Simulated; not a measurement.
# ZrSe2: the cost of one run

Program: an electronic-structure code. Level of theory: DFT PBE+D3(BJ), scalar-relativistic, plane waves, PAW. These are calculated values, not measurements.

The COD entry's cell or inner coordinates are ideal or old and differ from later refinements, so a difference from it is no clean test against experiment.

## 1. The starting structure

It takes space group P-3m1 (No. 164, trigonal). Conventional cell: a = 3.798 Å, b = 3.798 Å, c = 23.096 Å, α = 90.00°, β = 90.00°, γ = 120.00°. Around Se (site symmetry 3m) lie 3 Zr at 2.68 Å. Zr (site symmetry -3m) has 6 Se at 2.68 Å as nearest neighbours.

Coordinates:

```cif
data_structure
_symmetry_space_group_name_H-M 'P 1'
_symmetry_Int_Tables_number 1
_cell_length_a 3.7980
_cell_length_b 3.7980
_cell_length_c 23.0960
_cell_angle_alpha 90.000
_cell_angle_beta 90.000
_cell_angle_gamma 120.000
_cell_volume 288.52
loop_
_atom_site_label
_atom_site_type_symbol
_atom_site_fract_x
_atom_site_fract_y
_atom_site_fract_z
_atom_site_occupancy
Se1 Se 0.66667 0.33333 0.43298 1
Zr1 Zr 0.00000 0.00000 0.50000 1
Se2 Se 0.33333 0.66667 0.56702 1
```

Free-standing sheet.

## 2. Relaxing the sheet and its cell in the plane

input.yaml reads:

```yaml
crystal:
  lattice:
    - [3.79799806, 0.0, 0.0]
    - [-1.89899903, 3.2891628, 0.0]
    - [0.0, 0.0, 23.0960000173]
  atoms:
    - { symbol: Se, position: [0.66666667, 0.33333333, 0.4329754067] }
    - { symbol: Zr, position: [0.0, 0.0, 0.5] }
    - { symbol: Se, position: [0.33333333, 0.66666667, 0.5670245933] }
basis:
  ecutwfc: 420.0
  fft_grid_basis: typed
kpoints:
  mp_grid: { grid: [12, 12, 1] }
hamiltonian:
  xc: pbe
  dispersion: d3bj
  pseudopotentials: { kind: paw }
scf:
  occupations: { method: gaussian, width: 0.05 }
output:
  forces: true
  eigenvalues: true
  stress: true
efield:
  axis: 3
  dipole_correction: true
  ramp_width: 0.04
relax:
  adjacent_minimum: "off"
  f_tol: 0.02
  max_steps: 60
  cell: { fix: [c, alpha, beta], stress_tol: 0.05 }
```

On the command line:

```console
$ dft run input.yaml --threads 4 --pin off --max-ram 8847MiB --backend cpu --events-out ev --progress --plain --runs-dir out
```

What time and memory should one allow on 4 threads of AMD EPYC 9R45 (Zen 5), shared host?

About 6.5 s, with a peak of 0.71 GiB.
